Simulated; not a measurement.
# GdTiGe (P4/nmm): how the settings move a single-point run

Aim: see which settings change the result for GdTiGe (P4/nmm), by how much, and at what cost.

Method: reference: DFT r2SCAN, scalar-relativistic, plane waves, PAW.

3 further runs of the same task are left out: 2 that didn't finish, 1 set aside as unsound or not needed.

## (1) Starting point

The structure is tetragonal, space group P4/nmm (No. 129). Conventional cell: a = 4.049 Å, b = 4.049 Å, c = 7.850 Å, α = 90.00°, β = 90.00°, γ = 90.00°. Gd (site symmetry 4mm) is surrounded by 5 Ge at 3.01 to 3.24 Å and 4 Ti at 3.42 Å. Around Ti (site symmetry -4m2) lie 4 Ge at 2.74 Å and 4 Ti at 2.86 Å. Ge (site symmetry 4mm) is surrounded by 4 Ti at 2.74 Å and 4 Gd at 3.01 Å.

Structure file:

```xyz
6
Lattice="4.0495 0.0000 0.0000 0.0000 4.0495 0.0000 0.0000 0.0000 7.8496" Properties=species:S:1:pos:R:3 pbc="T T T"
Gd    2.0247    0.0000    5.0883
Gd    0.0000    2.0247    2.7613
Ti    0.0000    0.0000    0.0000
Ti    2.0247    2.0247    0.0000
Ge    2.0247    0.0000    1.8483
Ge    0.0000    2.0247    6.0013
```

## (2) Reference

File input.yaml:

```yaml
crystal:
  lattice:
    - [4.0494694204, 0.0, 0.0]
    - [0.0, 4.0494694204, 0.0]
    - [0.0, 0.0, 7.849599946]
  atoms:
    - { symbol: Gd, position: [0.5, 0.0, 0.6482265136], spin: 7.98 }
    - { symbol: Gd, position: [0.0, 0.5, 0.3517734864], spin: 7.98 }
    - { symbol: Ti, position: [0.0, 0.0, 0.0] }
    - { symbol: Ti, position: [0.5, 0.5, 0.0] }
    - { symbol: Ge, position: [0.5, 0.0, 0.2354678262] }
    - { symbol: Ge, position: [0.0, 0.5, 0.7645321738] }
basis:
  ecutwfc: 500
  ecutrho_ratio: 4
kpoints:
  mp_grid: { grid: [8, 8, 4] }
  band_path:
    path:
      - [[0.0, 0.0, 0.0], [0.0, 0.5, 0.0], [0.5, 0.5, 0.0], [0.0, 0.0, 0.0], [0.0, 0.0, 0.5], [0.0, 0.5, 0.5], [0.5, 0.5, 0.5], [0.0, 0.0, 0.5]]
      - [[0.0, 0.5, 0.0], [0.0, 0.5, 0.5]]
      - [[0.5, 0.5, 0.0], [0.5, 0.5, 0.5]]
    npoints: 14
hamiltonian:
  xc: r2scan
scf:
  occupations: { method: gaussian, width: 0.05 }
  n_extra_bands: 38
output:
  forces: true
  stress: true
  eigenvalues: true
  populations: true
  hubbard: { sites: [{ species: Gd, l: f }] }
  dos: { projected: true, de: 0.02, nscf_kmesh: { grid: [12, 12, 6] } }
  bader: true
  write_density: true
  write_potential: true
  elf: true
  volumetric_format: npy
magnetization:
  spin_polarized: true
checkpoint:
  read: start.run
  write: ck
  compress: false
  write_wavefunctions: false
  write_every: 100000
```

The run is started by

```console
$ dft run input.yaml --threads 4 --pin off --max-ram 8192MiB --backend cpu --events-out ev --progress --plain --runs-dir out
```

From the output:

```text
[...]
Basis set: ecut = 500 eV, 3317 PW (Γ), exchange–correlation on 120×120×240 points (64 copies of the dense FFT grid, shifted against one another)
[...]
Magnetic group: BNS 129.411 (UNI 1071), of the structure as read, at distance tolerance 5.0e-5 Å
k-points: 45 of 256
[...]
SCF iter   1: F=—  HF=-32311.788656 eV  |F-HF|=—  |Δ(HF+E_count)|=         —  Δρ=6.37e-8 (↑6.37e-8 ↓5.07e-8)  dr2=1.16e-11  dr2_τ=4.42e-13  dr2_m=1.30e-12  M=13.172 μB ∫|m|=17.776 μB  β_m=1.20  ethr=5.85e-9  ⟨swp⟩=4.2  Hψ=51680  notcnv=0
[...]
preconditioner: auto → Kerker (q_TF=auto, 2.561 Å⁻¹)  [metal: Δε(μ)=0.035 eV  Ē_g=18.816 eV  σ=0.050 eV  W_gap=0.38  n_scr=38 (ndim 8)  ℏωp=27.0 eV  f_vac=0.000  D(μ)=1.30/eV (n_scr^D=2)]
[...]
SCF iter   2: F=-32311.788656 eV  HF=-32311.788656 eV  |F-HF|=0.00e0  |Δ(HF+E_count)|=   2.38e-7  Δρ=5.22e-8 (↑4.87e-8 ↓5.22e-8)  dr2=6.47e-12  dr2_τ=4.52e-13  dr2_m=1.45e-12  M=13.172 μB ∫|m|=17.776 μB  ethr=1.00e-12  ⟨swp⟩=10.0  Hψ=34429  notcnv=0
[...]
SCF converged after 2 iterations
Magnetization: 13.1715 μB (50.5858 up, 37.4142 down)
[...]
Free energy (F): -32311.788656 eV
[...]
E sigma→0 (E₀):  -32311.787846 eV
[...]
Fermi energy:    12.863378 eV
[...]
  P = ⅓ Tr σ = -0.0456 GPa (-0.456 kbar)
[...]
```

It took 4.3 min on 4 threads of AMD EPYC (Zen 3), shared host; peak memory 1.9 GiB.

## (3) A further run, with the input changed

File input.yaml:

```yaml
crystal:
  lattice:
    - [4.0494694204, 0.0, 0.0]
    - [0.0, 4.0494694204, 0.0]
    - [0.0, 0.0, 7.849599946]
  atoms:
    - { symbol: Gd, position: [0.5, 0.0, 0.6482265136], spin: 7.0 }
    - { symbol: Gd, position: [0.0, 0.5, 0.3517734864], spin: 7.0 }
    - { symbol: Ti, position: [0.0, 0.0, 0.0] }
    - { symbol: Ti, position: [0.5, 0.5, 0.0] }
    - { symbol: Ge, position: [0.5, 0.0, 0.2354678262] }
    - { symbol: Ge, position: [0.0, 0.5, 0.7645321738] }
basis:
  ecutwfc: 500
  ecutrho_ratio: 4
kpoints:
  mp_grid: { grid: [8, 8, 4] }
hamiltonian:
  xc: r2scan
scf:
  occupations: { method: gaussian, width: 0.05 }
  mixing: { algorithm: broyden, beta: 0.2 }
  n_extra_bands: 1
output:
  forces: true
  stress: true
magnetization:
  spin_polarized: true
```

The run is started by

```console
$ dft run input.yaml --threads 4 --pin off --max-ram 8192MiB --backend cpu --events-out ev --progress --plain --runs-dir out
```

Standard output:

```text
Error: inconsistent input (scf.n_extra_bands): n_bands = 45 cannot host the net starting moment |Σ_I m_I| = 14.0000 μB: with N_el = 88 the majority spin channel must hold (N_el + |M|)/2 = 51.0000 electrons at no more than one per band — at least 51 bands (45 bands cap the reachable moment at 2·n_bands − N_el = 2.0000 μB); raise scf.n_extra_bands until at least 51 bands are solved (omitted, it auto-derives to 62) or lower the seeds (crystal.atoms[].spin / magnetization.per_species / magnetization.initial_magnetization)
```

Run time: 0.51 s. Hardware: 4 threads of AMD EPYC (Zen 3), shared host; peak memory 0.11 GiB.

## (4) What went wrong

Nothing was computed: the input was turned down at the start. The line that matters: «inconsistent input (scf.n_extra_bands): n_bands = 45 cannot host the net starting moment |Σ_I m_I| = 14.0000 μB: with N_el = 88 the majority spin channel must hold (N_el + |M|)/2 = 51.0000 electrons at no more than one per band ...»

The suspect setting: scf.n_extra_bands is 1. 

Fix: set scf.n_extra_bands to 38.

## (5) Variant: hubbard.sites [{species: Gd, l: f, u_eff: 1.0}], hubbard.double_counting fll, dr2_threshold 1.0e-08

File input.yaml:

```yaml
crystal:
  lattice:
    - [4.0494694204, 0.0, 0.0]
    - [0.0, 4.0494694204, 0.0]
    - [0.0, 0.0, 7.849599946]
  atoms:
    - { symbol: Gd, position: [0.5, 0.0, 0.6482265136], spin: 7.0 }
    - { symbol: Gd, position: [0.0, 0.5, 0.3517734864], spin: 7.0 }
    - { symbol: Ti, position: [0.0, 0.0, 0.0] }
    - { symbol: Ti, position: [0.5, 0.5, 0.0] }
    - { symbol: Ge, position: [0.5, 0.0, 0.2354678262] }
    - { symbol: Ge, position: [0.0, 0.5, 0.7645321738] }
basis:
  ecutwfc: 500
  ecutrho_ratio: 4
kpoints:
  mp_grid: { grid: [8, 8, 4] }
hamiltonian:
  xc: r2scan
  hubbard: { sites: [{ species: Gd, l: f, u_eff: 1.0 }], double_counting: fll }
scf:
  occupations: { method: gaussian, width: 0.05 }
  convergence: { dr2_threshold: 1.0e-08 }
output:
  forces: true
  stress: true
magnetization:
  spin_polarized: true
```

The run is started by

```console
$ dft run input.yaml --threads 4 --pin off --max-ram 8192MiB --backend cpu --events-out ev --progress --plain --runs-dir out
```

Standard output:

```text
Warning: output.stress: scf.convergence.dr2_threshold = 1e-8 eV is looser than the 6e-10 eV advised for a printed stress (1e-10 eV for each atom of the cell: 6). What an SCF threshold leaves in a stress goes as its square root, and in the free energy as the threshold itself, and one threshold admits the most on a small cell: of the crystals measured, under no hybrid functional and no lock of the moments, on runs that ended without the residual-converged pass, on stresses that held no estimate of that error, the worst erred by over 100 MPa in a component at 1e-7 eV an atom and by under 5 at 1e-10. Set scf.convergence.dr2_threshold to 6e-10 eV or tighter. The threshold is an SCF's pass mark: one that does not reach it within its budget of iterations ends unconverged, or closes short of it on a stop that the run arms, and scf.convergence.dr2_threshold's page says what that costs each kind of run
Warning: RAYON_NUM_THREADS=4 ignored (pool sized by the plan → 4); use --threads N
Gd: projections on atomic orbitals take those of the free atom [Kr 4d10] 4f7 5s2 5p6 5d1 6s2, of charge +0.00 (hamiltonian.pseudopotentials.projection_atoms); the dataset's partial waves leave at most 2.5e-4 of an orbital's norm unspanned inside its sphere
Ti: projections on atomic orbitals take those of the free atom [Ne] 3s2 3p6 3d2 4s2, of charge +0.00 (hamiltonian.pseudopotentials.projection_atoms); the dataset's partial waves leave at most 4.1e-7 of an orbital's norm unspanned inside its sphere
Ge: projections on atomic orbitals take those of the free atom [Ar] 3d10 4s2 4p2, of charge +0.00 (hamiltonian.pseudopotentials.projection_atoms); the dataset's partial waves leave at most 1.2e-6 of an orbital's norm unspanned inside its sphere
Engine: dft, x86_64-unknown-linux-gnu
Pseudopotentials: kind: paw
Pseudopotential: Gd, paw, valence charge 18, recommended cutoff 500 eV (meta_gga), Gd.paw
Pseudopotential: Ti, paw, valence charge 12, recommended cutoff 500 eV (meta_gga), Ti.paw
Pseudopotential: Ge, paw, valence charge 14, recommended cutoff 500 eV (meta_gga), Ge.paw
Functional definition: r2SCAN
  parameter k0 = 0.174
  parameter k1 = 0.065
  parameter a1 = 4.9479
  exchange = r2scan_x(k0 = k0, k1 = k1, a1 = a1)
  correlation = r2scan_c
Crystal: 6 atoms, lattice volume = 128.719 Å³
Basis set: ecut = 500 eV, 3317 PW (Γ), exchange–correlation on 120×120×240 points (64 copies of the dense FFT grid, shifted against one another)
Bands: 62, of which v1, the nominal top of the filled ones, is band 44 counted from 1 (43 counted from 0)
Symmetry: 16 space group operations
Space group: P4/nmm (ITA 129), of the structure as read, at distance tolerance 5.0e-5 Å
Magnetic group: BNS 129.411 (UNI 1071), of the structure as read, at distance tolerance 5.0e-5 Å
k-points: 45 of 256
Non-local potential: Gd, projectors of the file, l = 0: 3, l = 1: 2, l = 2: 2, l = 3: 3
Non-local potential: Ti, projectors of the file, l = 0: 3, l = 1: 2, l = 2: 3, l = 3: 1
Non-local potential: Ge, projectors of the file, l = 0: 2, l = 1: 2, l = 2: 3, l = 3: 1
PAW form: soft (Blöchl's): semilocal exchange-correlation on the pseudo side does not see the compensation charge
PAW frozen core: Gd, regenerated for the run's functional (the file was generated under x = pbe(κ = 0.804, μ = 0.2195149727645171), c = pbe(β = 0.06672455060314922))
PAW frozen core: Ti, regenerated for the run's functional (the file was generated under x = pbe(κ = 0.804, μ = 0.2195149727645171), c = pbe(β = 0.06672455060314922))
PAW frozen core: Ge, regenerated for the run's functional (the file was generated under x = pbe(κ = 0.804, μ = 0.2195149727645171), c = pbe(β = 0.06672455060314922))
PAW one-centre angular grid: Gd, 2702 points (default); XC on 224 Gauss nodes
PAW one-centre angular grid: Ti, 590 points (default); XC on 160 Gauss nodes
PAW one-centre angular grid: Ge, 590 points (default); XC on 160 Gauss nodes
Initial density: superposition of atomic densities (chi_scale 0.1, normalization cell, long waves kept (reshape's long-wave potential 0.16 eV rms))
Starting moments: Σ|m| = 14 μB on 2 of 6 sites
Initial wavefunctions: pseudopotential atomic-orbital guess
Functional: x = r2scan, c = r2scan; τ floored in thin density (d = 2e-4 eV/Å³)
SCF iter   1: F=—  HF=-32311.297421 eV  |F-HF|=—  |Δ(HF+E_count)|=         —  Δρ=4.40e-2 (↑4.40e-2 ↓4.01e-2)  dr2=2.27e1  dr2_τ=1.16e-1  dr2_m=4.27e-1  M=14.330 μB ∫|m|=14.606 μB  β_m=1.00  ethr=3.10e-3  ⟨swp⟩=6.3  Hψ=22118  notcnv=0  defer=5
Mixer restart at iter 1: flushing history
preconditioner: auto → Kerker (q_TF=auto, 2.561 Å⁻¹)  [metal: Δε(μ)=0.006 eV  Ē_g=14.405 eV  σ=0.050 eV  W_gap=0.06  n_scr=38 (ndim 8)  ℏωp=27.0 eV  f_vac=0.000  D(μ)=6.78/eV (n_scr^D=54)]
spin=Collinear: Kerker preconditioning applied to the charge; magnetization (m = ρ↑ − ρ↓) channel mixes plain (no charge-response kernel on spin).
SCF iter   2: F=—  HF=-32309.899986 eV  |F-HF|=—  |Δ(HF+E_count)|=    1.40e0  Δρ=1.79e-2 (↑1.53e-2 ↓1.79e-2)  dr2=9.58e-1  dr2_τ=3.83e-2  dr2_m=4.93e-2  M=14.510 μB ∫|m|=15.207 μB  β_m=1.00  ethr=3.10e-3  ⟨swp⟩=3.1  Hψ=12229  notcnv=0  defer=470  κ⁻¹=1.0e0(r=1)
SCF iter   3: F=—  HF=-32310.416466 eV  |F-HF|=—  |Δ(HF+E_count)|=   5.16e-1  Δρ=1.40e-2 (↑1.14e-2 ↓1.40e-2)  dr2=5.36e-1  dr2_τ=2.71e-3  dr2_m=2.16e-2  M=14.563 μB ∫|m|=15.753 μB  β_m=1.00  ethr=1.09e-3  ⟨swp⟩=2.8  Hψ=8419  notcnv=0  defer=453  κ⁻¹=5.7e-3(r=2)
SCF iter   4: F=—  HF=-32311.122106 eV  |F-HF|=—  |Δ(HF+E_count)|=   7.06e-1  Δρ=8.86e-3 (↑7.38e-3 ↓8.86e-3)  dr2=2.35e-1  dr2_τ=2.19e-3  dr2_m=1.82e-2  M=14.227 μB ∫|m|=16.579 μB  β_m=1.00  ethr=6.09e-4  ⟨swp⟩=3.2  Hψ=9850  notcnv=0  defer=452  κ⁻¹=1.7e-3(r=3)
SCF iter   5: F=—  HF=-32312.044343 eV  |F-HF|=—  |Δ(HF+E_count)|=         —  Δρ=1.15e-2 (↑8.84e-3 ↓1.15e-2)  dr2=1.19e-1  dr2_τ=6.04e-3  dr2_m=1.05e-1  M=13.137 μB ∫|m|=17.757 μB  β_m=1.00  ethr=2.67e-4  ⟨swp⟩=2.8  Hψ=11474  notcnv=0  defer=481
Mixer restart at iter 5: flushing history
SCF iter   6: F=—  HF=-32311.746809 eV  |F-HF|=—  |Δ(HF+E_count)|=   2.98e-1  Δρ=2.46e-3 (↑2.12e-3 ↓2.46e-3)  dr2=3.48e-2  dr2_τ=5.88e-4  dr2_m=5.56e-4  M=13.211 μB ∫|m|=17.752 μB  β_m=1.00  ethr=5.68e-5  ⟨swp⟩=3.0  Hψ=11316  notcnv=0  defer=497
SCF iter   7: F=—  HF=-32311.745497 eV  |F-HF|=—  |Δ(HF+E_count)|=   1.31e-3  Δρ=1.38e-3 (↑1.38e-3 ↓1.07e-3)  dr2=8.90e-3  dr2_τ=5.87e-5  dr2_m=1.91e-4  M=13.194 μB ∫|m|=17.774 μB  β_m=1.00  ethr=3.96e-5  ⟨swp⟩=2.1  Hψ=7825  notcnv=0  defer=520  κ⁻¹=1.0e0(r=1)
SCF iter   8: F=—  HF=-32311.744995 eV  |F-HF|=—  |Δ(HF+E_count)|=   5.02e-4  Δρ=6.49e-4 (↑6.22e-4 ↓6.49e-4)  dr2=2.81e-3  dr2_τ=1.03e-5  dr2_m=2.34e-5  M=13.180 μB ∫|m|=17.796 μB  β_m=1.00  ethr=1.01e-5  ⟨swp⟩=2.5  Hψ=9078  notcnv=0  defer=521  κ⁻¹=5.0e-2(r=2)
SCF iter   9: F=—  HF=-32311.744844 eV  |F-HF|=—  |Δ(HF+E_count)|=   1.51e-4  Δρ=3.84e-4 (↑3.77e-4 ↓3.84e-4)  dr2=9.64e-4  dr2_τ=5.65e-6  dr2_m=1.55e-6  M=13.178 μB ∫|m|=17.806 μB  β_m=1.00  ethr=3.19e-6  ⟨swp⟩=2.4  Hψ=8930  notcnv=0  defer=521  κ⁻¹=1.5e-2(r=3)
SCF iter  10: F=—  HF=-32311.744965 eV  |F-HF|=—  |Δ(HF+E_count)|=   1.22e-4  Δρ=1.90e-4 (↑1.61e-4 ↓1.90e-4)  dr2=1.12e-4  dr2_τ=1.39e-6  dr2_m=2.63e-6  M=13.177 μB ∫|m|=17.814 μB  β_m=1.00  ethr=1.10e-6  ⟨swp⟩=2.0  Hψ=10160  notcnv=0  defer=521  κ⁻¹=6.6e-4(r=4)
SCF iter  11: F=—  HF=-32311.745037 eV  |F-HF|=—  |Δ(HF+E_count)|=   7.13e-5  Δρ=1.07e-4 (↑1.07e-4 ↓1.01e-4)  dr2=4.37e-5  dr2_τ=4.10e-7  dr2_m=2.78e-7  M=13.178 μB ∫|m|=17.813 μB  β_m=1.00  ethr=1.28e-7  ⟨swp⟩=2.0  Hψ=8292  notcnv=0  defer=521  κ⁻¹=2.0e-4(r=5)
SCF iter  12: F=—  HF=-32311.745053 eV  |F-HF|=—  |Δ(HF+E_count)|=   1.60e-5  Δρ=3.28e-5 (↑2.84e-5 ↓3.28e-5)  dr2=4.06e-6  dr2_τ=3.21e-8  dr2_m=3.96e-7  M=13.178 μB ∫|m|=17.811 μB  β_m=1.00  ethr=4.97e-8  ⟨swp⟩=2.0  Hψ=9365  notcnv=0  defer=521  κ⁻¹=4.1e-5(r=6)
SCF iter  13: F=—  HF=-32315.961721 eV  |F-HF|=—  |Δ(HF+E_count)|=         —  Δρ=6.12e-2 (↑6.03e-2 ↓6.12e-2)  dr2=3.53e-2  dr2_τ=2.30e-1  dr2_m=4.35e0  M=18.095 μB ∫|m|=18.246 μB  β_m=1.00  ethr=4.61e-9  ⟨swp⟩=2.0  Hψ=9359  notcnv=0  defer=521
Mixer restart at iter 13: flushing history
SCF iter  14: F=—  HF=-32311.574891 eV  |F-HF|=—  |Δ(HF+E_count)|=    4.39e0  Δρ=6.02e-3 (↑6.02e-3 ↓5.75e-3)  dr2=7.98e-3  dr2_τ=1.09e-3  dr2_m=3.94e-2  M=17.735 μB ∫|m|=18.085 μB  β_m=1.00  ethr=5.68e-5  ⟨swp⟩=4.2  Hψ=14189  notcnv=0  defer=515
SCF iter  15: F=—  HF=-32311.675867 eV  |F-HF|=—  |Δ(HF+E_count)|=   1.01e-1  Δρ=2.18e-3 (↑2.18e-3 ↓1.58e-3)  dr2=4.18e-3  dr2_τ=1.06e-4  dr2_m=3.56e-3  M=17.629 μB ∫|m|=18.074 μB  β_m=1.00  ethr=9.07e-6  ⟨swp⟩=3.2  Hψ=12357  notcnv=0  defer=441  κ⁻¹=1.0e0(r=1)
SCF iter  16: F=—  HF=-32311.693165 eV  |F-HF|=—  |Δ(HF+E_count)|=         —  Δρ=8.23e-4 (↑8.23e-4 ↓7.15e-4)  dr2=1.60e-3  dr2_τ=2.17e-5  dr2_m=3.65e-4  M=17.526 μB ∫|m|=18.018 μB  β_m=1.00  ethr=4.75e-6  ⟨swp⟩=2.2  Hψ=10539  notcnv=0  defer=441
Mixer restart at iter 16: flushing history
SCF iter  17: F=—  HF=-32311.698497 eV  |F-HF|=—  |Δ(HF+E_count)|=   5.33e-3  Δρ=7.28e-4 (↑7.28e-4 ↓6.11e-4)  dr2=8.70e-4  dr2_τ=1.85e-5  dr2_m=3.28e-4  M=17.469 μB ∫|m|=17.963 μB  β_m=1.00  ethr=1.81e-6  ⟨swp⟩=2.0  Hψ=6841  notcnv=0  defer=441  κ⁻¹=1.0e0(r=1)
SCF iter  18: F=—  HF=-32311.704352 eV  |F-HF|=—  |Δ(HF+E_count)|=   5.86e-3  Δρ=5.13e-4 (↑5.13e-4 ↓4.49e-4)  dr2=6.74e-4  dr2_τ=9.42e-6  dr2_m=1.51e-4  M=17.381 μB ∫|m|=17.872 μB  β_m=1.00  ethr=9.89e-7  ⟨swp⟩=2.0  Hψ=9563  notcnv=0  defer=441  κ⁻¹=1.4e-2(r=2)
SCF iter  19: F=—  HF=-32311.706118 eV  |F-HF|=—  |Δ(HF+E_count)|=         —  Δρ=4.14e-4 (↑4.14e-4 ↓3.70e-4)  dr2=4.50e-4  dr2_τ=5.60e-6  dr2_m=9.63e-5  M=17.345 μB ∫|m|=17.825 μB  ethr=7.66e-7  ⟨swp⟩=2.0  Hψ=7205  notcnv=0  defer=441
Mixer restart at iter 19: flushing history
SCF iter  20: F=—  HF=-32311.745056 eV  |F-HF|=—  |Δ(HF+E_count)|=         —  Δρ=1.46e-5 (↑1.41e-5 ↓1.46e-5)  dr2=9.99e-7  dr2_τ=6.89e-9  dr2_m=1.53e-8  M=13.177 μB ∫|m|=17.812 μB  β_m=1.00  ethr=4.61e-9  ⟨swp⟩=3.8  Hψ=12571  notcnv=0  defer=450
SCF iter  21: F=—  HF=-32311.745057 eV  |F-HF|=—  |Δ(HF+E_count)|=   9.77e-7  Δρ=1.22e-5 (↑1.19e-5 ↓1.22e-5)  dr2=6.95e-7  dr2_τ=4.48e-9  dr2_m=2.33e-9  M=13.177 μB ∫|m|=17.812 μB  β_m=1.00  ethr=1.14e-9  ⟨swp⟩=2.1  Hψ=9419  notcnv=0  defer=450  κ⁻¹=1.0e0(r=1)
SCF iter  22: F=—  HF=-32311.745058 eV  |F-HF|=—  |Δ(HF+E_count)|=   1.26e-6  Δρ=6.45e-6 (↑5.66e-6 ↓6.45e-6)  dr2=1.57e-7  dr2_τ=7.88e-10  dr2_m=3.55e-9  M=13.177 μB ∫|m|=17.813 μB  β_m=1.00  ethr=7.90e-10  ⟨swp⟩=2.0  Hψ=9368  notcnv=0  defer=450  κ⁻¹=1.5e-2(r=2)
SCF iter  23: F=—  HF=-32311.745058 eV  |F-HF|=—  |Δ(HF+E_count)|=   2.31e-8  Δρ=3.02e-6 (↑3.02e-6 ↓2.93e-6)  dr2=4.90e-8  dr2_τ=2.08e-10  dr2_m=5.75e-10  M=13.177 μB ∫|m|=17.813 μB  β_m=1.00  ethr=1.78e-10  ⟨swp⟩=2.0  Hψ=7424  notcnv=0  defer=450  κ⁻¹=8.5e-3(r=3)
SCF iter  24: F=—  HF=-32311.745058 eV  |F-HF|=—  |Δ(HF+E_count)|=   1.80e-8  Δρ=1.61e-6 (↑1.33e-6 ↓1.61e-6)  dr2=1.01e-8  dr2_τ=1.34e-10  dr2_m=3.40e-10  M=13.177 μB ∫|m|=17.813 μB  β_m=1.00  ethr=5.56e-11  ⟨swp⟩=2.0  Hψ=9355  notcnv=0  defer=450  κ⁻¹=3.9e-3(r=4)
SCF iter  25: F=—  HF=-32311.745058 eV  |F-HF|=—  |Δ(HF+E_count)|=   9.74e-9  Δρ=1.11e-6 (↑9.98e-7 ↓1.11e-6)  dr2=3.39e-9  dr2_τ=4.92e-11  dr2_m=4.41e-11  M=13.177 μB ∫|m|=17.813 μB  β_m=1.00  ethr=1.14e-11  ⟨swp⟩=4.4  Hψ=15390  notcnv=0  κ⁻¹=1.9e-3(r=5)
SCF iter  26: F=-32311.745058 eV  HF=-32311.745058 eV  |F-HF|=1.98e-9  |Δ(HF+E_count)|=   5.09e-9  Δρ=8.10e-7 (↑7.76e-7 ↓8.10e-7)  dr2=1.97e-9  dr2_τ=2.11e-11  dr2_m=6.69e-12  M=13.177 μB ∫|m|=17.813 μB  ethr=3.85e-12  ⟨swp⟩=3.3  Hψ=13149  notcnv=0
SCF 1 converged in 26 iterations: F = -32311.745058 eV  dr2 = 1.97e-9
this state was not tested for a lower state beside it, because the mixer in use, unlike msr1, does not test its closes by its own steps (another_mixer; see scf.mixing.algorithm and scf.lower_state_search)
SCF converged after 26 iterations
Magnetization: 13.1774 μB (50.5887 up, 37.4113 down)
Absolute magnetization: 17.8145 μB (∫|ρ↑−ρ↓|, with the PAW one-centre terms)
Spin contamination: 2.0129 ħ² per cell (⟨S²⟩ above its minimum at these occupations)
Per-site moments (μB) at R_I (Å): [(7.261482763351673, 1.2397381465516828), (7.261482763351673, 1.2397381465516828), (-0.859389338237697, 1.1308721854158978), (-0.8593893382376965, 1.1308721854158978), (-0.03718425932557603, 1.130872185415898), (-0.037184259325576265, 1.1308721854158978)]
Free energy (F): -32311.745058 eV
Harris-Foulkes:  -32311.745058 eV  (|F-HF|=1.98e-9)
Internal energy: -32311.743372 eV  (E = F + TS)
E sigma→0 (E₀):  -32311.744215 eV
Entropy (-TS):   -0.001685 eV (-0.281 meV/atom)
Fermi energy:    12.864827 eV
--- Per-component energies (eV) ---
  E_band       = -580.306375
  E_kinetic    = 1579.868300
  E_local      = -9996.299661  (includes V_loc(G=0)·N_el)
  E_nonlocal   = 1421.280364
  E_hartree    = 4269.947598
  E_xc         = -780.365067
  E_vxc        = -974.240291  (∫ρ·V_xc dr)
  E_hubbard    = 0.038725  (on-site DFT+U / exact-exchange correction)
  E_vhub       = -6.947379  (the Hubbard potential's part of the band-sum identity)
  E_paw        = -19116.704497  (= ΣΔE_a)
  E_vpaw       = -1200.523966  (= ΣTr[D̂ρ^β])
  E_aug_tail   = 0.000211  (compensation charges beyond the density's cutoff)
  E_vtau       = 56.662419  (kinetic-family band-sum trace: ∫τ·v_τ [+ j·A + Jᵃ·Aᵃ] dr)
  E_ewald      = -9687.509550
  E_core_change = -1.999795  (= ΣΔE_core)
  E_smearing   = -0.001685  (= −TS)
  E_closure    = -0.000000  (closes the sum)
  Σ components = -32311.745058   (vs F -32311.745058, Δ=0.00e0)
--- Forces (eV/Å), atoms counted from 1 ---
  atom   1  Gd    -0.00000000     0.00000000    -0.00790154
  atom   2  Gd    -0.00000000     0.00000000     0.00790154
  atom   3  Ti     0.00000000     0.00000000     0.00000000
  atom   4  Ti     0.00000000     0.00000000    -0.00000000
  atom   5  Ge     0.00000000     0.00000000    -0.01336032
  atom   6  Ge     0.00000000     0.00000000     0.01336032
  max |Σ_I F_I| component: 4.34e-19 eV/Å
--- Stress (GPa, compression-positive) ---
       -0.010092       0.000000       0.000000
        0.000000      -0.010092       0.000000
        0.000000       0.000000       0.114242
  P = ⅓ Tr σ = 0.0314 GPa (0.314 kbar)
Occupation matrices written to <dir>
```

Wall time 3.5 min (4 threads of AMD EPYC (Zen 3), shared host); peak memory 1.7 GiB.

Changing the Hubbard U and convergence setting moves the energy by +7.3 meV/atom. The U term adds an energy of its own, so the shift says nothing about which run is better.

(Part 1 of 2 ends here.)
